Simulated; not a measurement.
# Ag2CO3: gradients and densities at the nuclei, part 3 of 4

What field gradients would nuclear probes meet in Ag2CO3? The gradients are computed first, then checked by further runs. The cell is a computed entry of the Materials Project. Planned: a single point, then r2SCAN, then a check of total_charge with xc with lower_state_search, then PBE, rigid cores.

DFT, PBE, plane-wave PAW, default files, scalar-relativistic, as far as a step names no other.

### 4 A check on settings: total_charge = -1, hamiltonian.xc = rpbe, scf.lower_state_search = standard

input.yaml

```yaml
crystal:
  lattice:
    - [9.2817507166, 0.0, 0.0]
    - [-4.6408753583, 8.0382319122, 0.0]
    - [0.0, 0.0, 6.07890833]
  atoms:
    - { symbol: Ag, position: [0.01791269, 0.66867446, 0.49504075] }
    - { symbol: Ag, position: [0.98208731, 0.65076177, 0.99504075] }
    - { symbol: Ag, position: [0.33132554, 0.34923823, 0.49504075] }
    - { symbol: Ag, position: [0.30314796, 0.96914757, 0.28192713] }
    - { symbol: Ag, position: [0.03085243, 0.33400039, 0.28192713] }
    - { symbol: Ag, position: [0.66599961, 0.69685204, 0.28192713] }
    - { symbol: Ag, position: [0.69685204, 0.66599961, 0.78192713] }
    - { symbol: Ag, position: [0.65076177, 0.98208731, 0.49504075] }
    - { symbol: Ag, position: [0.96914757, 0.30314796, 0.78192713] }
    - { symbol: Ag, position: [0.33400039, 0.03085243, 0.78192713] }
    - { symbol: Ag, position: [0.34923823, 0.33132554, 0.99504075] }
    - { symbol: Ag, position: [0.66867446, 0.01791269, 0.99504075] }
    - { symbol: C, position: [0.0, 0.0, 0.87782375] }
    - { symbol: C, position: [0.3333333333, 0.6666666667, 0.72701404] }
    - { symbol: C, position: [0.6666666667, 0.3333333333, 0.22701404] }
    - { symbol: C, position: [0.0, 0.0, 0.37782375] }
    - { symbol: C, position: [0.6666666667, 0.3333333333, 0.71301367] }
    - { symbol: C, position: [0.3333333333, 0.6666666667, 0.21301367] }
    - { symbol: O, position: [0.9218558, 0.84012158, 0.37732797] }
    - { symbol: O, position: [0.4187515, 0.82654913, 0.21346095] }
    - { symbol: O, position: [0.40779763, 0.5812485, 0.21346095] }
    - { symbol: O, position: [0.73065013, 0.23762721, 0.22865872] }
    - { symbol: O, position: [0.5812485, 0.40779763, 0.71346095] }
    - { symbol: O, position: [0.84012158, 0.9218558, 0.87732797] }
    - { symbol: O, position: [0.76237279, 0.49302292, 0.22865872] }
    - { symbol: O, position: [0.91826578, 0.0781442, 0.37732797] }
    - { symbol: O, position: [0.08173422, 0.15987842, 0.87732797] }
    - { symbol: O, position: [0.59220237, 0.17345087, 0.71346095] }
    - { symbol: O, position: [0.17345087, 0.59220237, 0.21346095] }
    - { symbol: O, position: [0.82654913, 0.4187515, 0.71346095] }
    - { symbol: O, position: [0.0781442, 0.91826578, 0.87732797] }
    - { symbol: O, position: [0.50697708, 0.26934987, 0.22865872] }
    - { symbol: O, position: [0.26934987, 0.50697708, 0.72865872] }
    - { symbol: O, position: [0.15987842, 0.08173422, 0.37732797] }
    - { symbol: O, position: [0.23762721, 0.73065013, 0.72865872] }
    - { symbol: O, position: [0.49302292, 0.76237279, 0.72865872] }
kpoints:
  mp_grid: { grid: [3, 3, 4] }
scf:
  occupations: { method: fermi_dirac, width: 0.02 }
  lower_state_search: standard
hamiltonian:
  xc: rpbe
  pseudopotentials: { kind: paw }
output:
  forces: true
  stress: true
  populations: true
  efg: { quadrupole_moments_barn: { O: -0.02558 }, contact_densities: true }
total_charge: -1
```

Command:

```console
$ dft run input.yaml --threads 1 --pin off --max-ram 3072MiB --backend cpu --events-out ev --progress --plain --runs-dir out
```

Standard output:

```text
Warning: RAYON_NUM_THREADS=1 ignored (pool sized by the plan → 1); use --threads N
Ag: output.efg is read without spin–orbit coupling, which moves field gradients at and beside such atoms by some per cent and up to a factor of two; PAW files take it under magnetization.noncollinear and magnetization.spin_orbit
Engine: dft, aarch64-unknown-linux-gnu
Pseudopotentials: kind: paw
Pseudopotential: Ag, paw, valence charge 19, recommended cutoff 420 eV (normal), Ag.paw
Pseudopotential: C, paw, valence charge 4, recommended cutoff 420 eV (normal), C.paw
Pseudopotential: O, paw, valence charge 6, recommended cutoff 420 eV (normal), O.paw
Functional definition: RPBE
  parameter kappa = 0.804
  parameter beta = 0.06672455060314922
  exchange = rpbe_x(kappa = kappa, mu = beta*pi^2/3)
  correlation = pbe_c(beta = beta)
Crystal: 36 atoms, lattice volume = 453.540 Å³
Basis set: ecut = 420 eV, 8913 PW (Γ), exchange–correlation on 128×128×90 points (8 copies of the dense FFT grid, shifted against one another)
Bands: 217, of which v1, the nominal top of the filled ones, is band 181 counted from 1 (180 counted from 0)
Symmetry: 6 space group operations
Space group: P31c (ITA 159), of the structure as read, at distance tolerance 7.7e-5 Å
k-points: 10 of 36 (time reversal used)
Non-local potential: Ag, projectors of the file, l = 0: 3, l = 1: 2, l = 2: 2, l = 3: 1
Non-local potential: C, projectors of the file, l = 0: 2, l = 1: 2, l = 2: 1
Non-local potential: O, projectors of the file, l = 0: 2, l = 1: 2, l = 2: 1
PAW form: soft (Blöchl's): semilocal exchange-correlation on the pseudo side does not see the compensation charge
PAW frozen core: Ag, regenerated for the run's functional, and the local potential with it (the file was generated under x = pbe(κ = 0.804, μ = 0.2195149727645171), c = pbe(β = 0.06672455060314922))
PAW frozen core: C, regenerated for the run's functional, and the local potential with it (the file was generated under x = pbe(κ = 0.804, μ = 0.2195149727645171), c = pbe(β = 0.06672455060314922))
PAW frozen core: O, regenerated for the run's functional, and the local potential with it (the file was generated under x = pbe(κ = 0.804, μ = 0.2195149727645171), c = pbe(β = 0.06672455060314922))
PAW one-centre angular grid: Ag, 590 points (default); XC on 64 Gauss nodes
PAW one-centre angular grid: C, 110 points (default); XC on 64 Gauss nodes
PAW one-centre angular grid: O, 110 points (default); XC on 64 Gauss nodes
Initial density: superposition of atomic densities (neutral atoms scaled as one to the charged cell's electrons: chi_scale 0, normalization atom), corrected by the library's trained network
Initial wavefunctions: pseudopotential atomic-orbital guess
Functional: x = rpbe, c = pbe(β = 0.06672455060314922)
SCF iter   1: F=—  HF=-102911.751679 eV  |F-HF|=—  |Δ(HF+E_count)|=         —  Δρ=1.25e-2  dr2=7.56e-1  ethr=1.77e-3  ⟨swp⟩=5.9  Hψ=7447  notcnv=0  defer=232
preconditioner: auto → LDOS  [insulator: Δε(μ)=0.246 eV  Ē_g=12.378 eV  σ=0.020 eV  W_gap=0.58  n_scr=148 (ndim 8)  ℏωp=28.4 eV  f_vac=0.031  D(μ)=8.12/eV (n_scr^D=44)  ε∞_Penn≈6.3  β→1.0]
SCF iter   2: F=—  HF=-102911.788692 eV  |F-HF|=—  |Δ(HF+E_count)|=   3.70e-2  Δρ=1.50e-2  dr2=7.42e-1  ethr=2.10e-4  ⟨swp⟩=3.0  Hψ=4447  notcnv=0  defer=292
SCF iter   3: F=—  HF=-102911.574276 eV  |F-HF|=—  |Δ(HF+E_count)|=   2.14e-1  Δρ=3.15e-3  dr2=2.90e-2  ethr=2.06e-4  ⟨swp⟩=2.4  Hψ=3566  notcnv=0  defer=292
SCF iter   4: F=—  HF=-102911.570326 eV  |F-HF|=—  |Δ(HF+E_count)|=   3.95e-3  Δρ=8.97e-4  dr2=3.53e-3  ethr=8.02e-6  ⟨swp⟩=2.0  Hψ=4378  notcnv=0  defer=292
SCF iter   5: F=—  HF=-102911.569476 eV  |F-HF|=—  |Δ(HF+E_count)|=   8.51e-4  Δρ=2.35e-4  dr2=2.02e-4  ethr=9.78e-7  ⟨swp⟩=2.1  Hψ=2996  notcnv=0  defer=292
SCF iter   6: F=—  HF=-102911.569464 eV  |F-HF|=—  |Δ(HF+E_count)|=   1.20e-5  Δρ=7.07e-5  dr2=2.18e-5  ethr=5.59e-8  ⟨swp⟩=2.0  Hψ=3195  notcnv=0  defer=292
SCF iter   7: F=—  HF=-102911.569885 eV  |F-HF|=—  |Δ(HF+E_count)|=   4.21e-4  Δρ=1.87e-5  dr2=2.28e-6  ethr=6.04e-9  ⟨swp⟩=2.0  Hψ=3195  notcnv=0  defer=292
SCF iter   8: F=—  HF=-102911.569885 eV  |F-HF|=—  |Δ(HF+E_count)|=   1.59e-8  Δρ=7.07e-6  dr2=3.01e-7  ethr=6.32e-10  ⟨swp⟩=2.0  Hψ=3175  notcnv=0  defer=292
SCF iter   9: F=-102911.569885 eV  HF=-102911.569885 eV  |F-HF|=4.63e-8  |Δ(HF+E_count)|=   1.53e-8  Δρ=3.19e-6  dr2=6.14e-8  ethr=2.77e-11  ⟨swp⟩=12.0  Hψ=9607  notcnv=0
SCF 1 converged in 9 iterations: F = -102911.569885 eV  dr2 = 6.14e-8
SCF converged after 9 iterations
Free energy (F): -102911.569885 eV
Harris-Foulkes:  -102911.569885 eV  (|F-HF|=4.63e-8)
Internal energy: -102911.560763 eV  (E = F + TS)
E sigma→0 (E₀):  -102911.565324 eV
Entropy (-TS):   -0.009121 eV (-0.253 meV/atom)
Fermi energy:    11.199143 eV
--- Per-component energies (eV) ---
[... 16 lines left out ...]
--- Forces (eV/Å), atoms counted from 1 ---
  atom   1  Ag     0.01568646    -0.03135003    -0.01370436
  atom   2  Ag     0.01930669    -0.02925988    -0.01370436
  atom   3  Ag     0.01930669     0.02925988    -0.01370436
  atom   4  Ag    -0.02234098    -0.01534454    -0.02285618
  atom   5  Ag     0.02445925    -0.01167559    -0.02285618
  atom   6  Ag    -0.00211827     0.02702013    -0.02285618
  atom   7  Ag     0.02445925     0.01167559    -0.02285618
  atom   8  Ag    -0.03499315     0.00209015    -0.01370436
  atom   9  Ag    -0.00211827    -0.02702013    -0.02285618
  atom  10  Ag    -0.02234098     0.01534454    -0.02285618
  atom  11  Ag     0.01568646     0.03135003    -0.01370436
  atom  12  Ag    -0.03499315    -0.00209015    -0.01370436
  atom  13  C      0.00000000     0.00000000     0.04958188
  atom  14  C     -0.00000000    -0.00000000     0.00731501
  atom  15  C     -0.00000000     0.00000000     0.00731501
  atom  16  C      0.00000000    -0.00000000     0.04958188
  atom  17  C      0.00000000     0.00000000    -0.04046640
  atom  18  C      0.00000000     0.00000000    -0.04046640
  atom  19  O      0.14951466    -0.22519215     0.03033115
  atom  20  O      0.25606538     0.25358791    -0.08288992
  atom  21  O      0.09158088    -0.34855308    -0.08288992
  atom  22  O      0.28180327    -0.07473687     0.08363285
  atom  23  O     -0.34764626    -0.09496517    -0.08288992
  atom  24  O     -0.26977946     0.01688742     0.03033115
  atom  25  O     -0.07617761     0.28141723     0.08363285
  atom  26  O     -0.26977946    -0.01688742     0.03033115
  atom  27  O      0.14951466     0.22519215     0.03033115
  atom  28  O      0.25606538    -0.25358791    -0.08288992
  atom  29  O     -0.34764626     0.09496517    -0.08288992
  atom  30  O      0.09158088     0.34855308    -0.08288992
  atom  31  O      0.12026479    -0.24207957     0.03033115
  atom  32  O     -0.20562566    -0.20668036     0.08363285
  atom  33  O     -0.07617761    -0.28141723     0.08363285
  atom  34  O      0.12026479     0.24207957     0.03033115
  atom  35  O     -0.20562566     0.20668036     0.08363285
  atom  36  O      0.28180327     0.07473687     0.08363285
  max |Σ_I F_I| component: 5.78e-5 eV/Å
--- Stress (GPa, compression-positive) ---
       12.842648      -0.000000       0.000000
       -0.000000      12.842648       0.000000
        0.000000       0.000000       7.917262
  P = ⅓ Tr σ = 11.2009 GPa (112.009 kbar)
--- PAW observables at the nuclei: V_zz in 10²¹ V/m², potentials from the cell's mean, atoms counted from 1 ---
  atom   1  Ag V_zz =    -6.823451   η = 0.5683   by run symmetry: allowed
            electrostatic potential = -7476.749200 V   contact ρ = 948834.158779 e/Å³
  atom   2  Ag V_zz =    -6.823451   η = 0.5683   by run symmetry: allowed
            electrostatic potential = -7476.749200 V   contact ρ = 948834.158775 e/Å³
  atom   3  Ag V_zz =    -6.823451   η = 0.5683   by run symmetry: allowed
            electrostatic potential = -7476.749200 V   contact ρ = 948834.158775 e/Å³
  atom   4  Ag V_zz =   -13.834077   η = 0.9053   by run symmetry: allowed
            electrostatic potential = -7476.354623 V   contact ρ = 948862.726795 e/Å³
  atom   5  Ag V_zz =   -13.834077   η = 0.9053   by run symmetry: allowed
            electrostatic potential = -7476.354623 V   contact ρ = 948862.726792 e/Å³
  atom   6  Ag V_zz =   -13.834077   η = 0.9053   by run symmetry: allowed
            electrostatic potential = -7476.354623 V   contact ρ = 948862.726794 e/Å³
  atom   7  Ag V_zz =   -13.834077   η = 0.9053   by run symmetry: allowed
            electrostatic potential = -7476.354623 V   contact ρ = 948862.726792 e/Å³
  atom   8  Ag V_zz =    -6.823451   η = 0.5683   by run symmetry: allowed
            electrostatic potential = -7476.749200 V   contact ρ = 948834.158763 e/Å³
  atom   9  Ag V_zz =   -13.834077   η = 0.9053   by run symmetry: allowed
            electrostatic potential = -7476.354623 V   contact ρ = 948862.726794 e/Å³
  atom  10  Ag V_zz =   -13.834077   η = 0.9053   by run symmetry: allowed
            electrostatic potential = -7476.354623 V   contact ρ = 948862.726795 e/Å³
  atom  11  Ag V_zz =    -6.823451   η = 0.5683   by run symmetry: allowed
            electrostatic potential = -7476.749200 V   contact ρ = 948834.158779 e/Å³
  atom  12  Ag V_zz =    -6.823451   η = 0.5683   by run symmetry: allowed
            electrostatic potential = -7476.749200 V   contact ρ = 948834.158763 e/Å³
  atom  13  C  V_zz =    +1.898586   η = 0.0000   by run symmetry: allowed
            electrostatic potential = -412.827807 V   contact ρ = 869.602982 e/Å³
  atom  14  C  V_zz =    +2.106437   η = 0.0000   by run symmetry: allowed
            electrostatic potential = -413.398365 V   contact ρ = 869.662554 e/Å³
  atom  15  C  V_zz =    +2.106437   η = 0.0000   by run symmetry: allowed
            electrostatic potential = -413.398365 V   contact ρ = 869.662554 e/Å³
  atom  16  C  V_zz =    +1.898586   η = 0.0000   by run symmetry: allowed
            electrostatic potential = -412.827807 V   contact ρ = 869.602982 e/Å³
  atom  17  C  V_zz =    +1.925116   η = 0.0000   by run symmetry: allowed
            electrostatic potential = -412.792503 V   contact ρ = 869.623318 e/Å³
  atom  18  C  V_zz =    +1.925116   η = 0.0000   by run symmetry: allowed
            electrostatic potential = -412.792503 V   contact ρ = 869.623318 e/Å³
  atom  19  O  V_zz =   +11.992049   η = 0.4910   by run symmetry: allowed   C_q = -7.4173 MHz
            electrostatic potential = -623.686393 V   contact ρ = 2161.626558 e/Å³
  atom  20  O  V_zz =   +12.069436   η = 0.4834   by run symmetry: allowed   C_q = -7.4652 MHz
            electrostatic potential = -623.675083 V   contact ρ = 2161.673231 e/Å³
  atom  21  O  V_zz =   +12.069436   η = 0.4834   by run symmetry: allowed   C_q = -7.4652 MHz
            electrostatic potential = -623.675083 V   contact ρ = 2161.673231 e/Å³
  atom  22  O  V_zz =   +12.077233   η = 0.7893   by run symmetry: allowed   C_q = -7.4700 MHz
            electrostatic potential = -624.442307 V   contact ρ = 2161.785870 e/Å³
  atom  23  O  V_zz =   +12.069436   η = 0.4834   by run symmetry: allowed   C_q = -7.4652 MHz
            electrostatic potential = -623.675083 V   contact ρ = 2161.673231 e/Å³
  atom  24  O  V_zz =   +11.992049   η = 0.4910   by run symmetry: allowed   C_q = -7.4173 MHz
            electrostatic potential = -623.686393 V   contact ρ = 2161.626558 e/Å³
  atom  25  O  V_zz =   +12.077233   η = 0.7893   by run symmetry: allowed   C_q = -7.4700 MHz
            electrostatic potential = -624.442307 V   contact ρ = 2161.785870 e/Å³
  atom  26  O  V_zz =   +11.992049   η = 0.4910   by run symmetry: allowed   C_q = -7.4173 MHz
            electrostatic potential = -623.686393 V   contact ρ = 2161.626558 e/Å³
  atom  27  O  V_zz =   +11.992049   η = 0.4910   by run symmetry: allowed   C_q = -7.4173 MHz
            electrostatic potential = -623.686393 V   contact ρ = 2161.626558 e/Å³
  atom  28  O  V_zz =   +12.069436   η = 0.4834   by run symmetry: allowed   C_q = -7.4652 MHz
            electrostatic potential = -623.675083 V   contact ρ = 2161.673231 e/Å³
  atom  29  O  V_zz =   +12.069436   η = 0.4834   by run symmetry: allowed   C_q = -7.4652 MHz
            electrostatic potential = -623.675083 V   contact ρ = 2161.673231 e/Å³
  atom  30  O  V_zz =   +12.069436   η = 0.4834   by run symmetry: allowed   C_q = -7.4652 MHz
            electrostatic potential = -623.675083 V   contact ρ = 2161.673231 e/Å³
  atom  31  O  V_zz =   +11.992049   η = 0.4910   by run symmetry: allowed   C_q = -7.4173 MHz
            electrostatic potential = -623.686393 V   contact ρ = 2161.626558 e/Å³
  atom  32  O  V_zz =   +12.077233   η = 0.7893   by run symmetry: allowed   C_q = -7.4700 MHz
            electrostatic potential = -624.442307 V   contact ρ = 2161.785870 e/Å³
  atom  33  O  V_zz =   +12.077233   η = 0.7893   by run symmetry: allowed   C_q = -7.4700 MHz
            electrostatic potential = -624.442307 V   contact ρ = 2161.785870 e/Å³
  atom  34  O  V_zz =   +11.992049   η = 0.4910   by run symmetry: allowed   C_q = -7.4173 MHz
            electrostatic potential = -623.686393 V   contact ρ = 2161.626558 e/Å³
  atom  35  O  V_zz =   +12.077233   η = 0.7893   by run symmetry: allowed   C_q = -7.4700 MHz
            electrostatic potential = -624.442307 V   contact ρ = 2161.785870 e/Å³
  atom  36  O  V_zz =   +12.077233   η = 0.7893   by run symmetry: allowed   C_q = -7.4700 MHz
            electrostatic potential = -624.442307 V   contact ρ = 2161.785870 e/Å³
--- Band table (eV; the first three rows and the last of 10) ---
[... 4 lines left out ...]
--- Löwdin populations: 36 sites ---
  site symbol       q [e]
     0     Ag     18.3737
     1     Ag     18.3737
     2     Ag     18.3737
     3     Ag     18.4129
     4     Ag     18.4129
     5     Ag     18.4129
     6     Ag     18.4129
     7     Ag     18.3737
     8     Ag     18.4129
     9     Ag     18.4129
    10     Ag     18.3737
    11     Ag     18.3737
    12      C      3.3038
    13      C      3.3084
    14      C      3.3084
    15      C      3.3038
    16      C      3.2973
    17      C      3.2973
    18      O      6.5676
    19      O      6.5715
    20      O      6.5715
    21      O      6.6086
    22      O      6.5715
    23      O      6.5676
    24      O      6.6086
    25      O      6.5676
    26      O      6.5676
    27      O      6.5715
    28      O      6.5715
    29      O      6.5715
    30      O      6.5676
    31      O      6.6086
    32      O      6.6086
    33      O      6.5676
    34      O      6.6086
    35      O      6.6086
  spilling = 0.005471 (of n_electrons = 361.000000)
```

It took 4.5 min on 1 thread of an Arm CPU, shared host; peak memory 1.3 GiB.

The run ends with no gap over 0.1 eV on the mesh, largest force 0.370 eV/Å, pressure 11.2 GPa. The extra charge sits in the bands of this small cell, so the Fermi level lies in a band.

Beside the values of step 2 (V_zz in 10²¹ V/m²):

```tsv
site	atoms	V_zz, PBE	V_zz, new settings	η, PBE	η, new settings
Ag1	1, 2, 3, …	-6.32	-6.82	0.67	0.57
Ag4	4, 5, 6, …	12.11	-13.83	0.93	0.91
C13	13, 16	1.95	1.90	0.00	0.00
C14	14, 15	2.19	2.11	0.00	0.00
C17	17, 18	1.97	1.93	0.00	0.00
O19	19, 24, 26, …	11.97	11.99	0.47	0.49
O20	20, 21, 23, …	11.98	12.07	0.45	0.48
O22	22, 25, 32, …	11.97	12.08	0.77	0.79
```

The sizes of the gradients above 0.15 moved by 2.4 % in the median, 14 % at the site that moves most (small gradients counted from 0.15; Ag4, 12.11 to -13.83), with a change of sign at Ag4 (η is near 1 before and after, so this only swaps two nearly equal components).

(Part 3 of 4 ends here.)
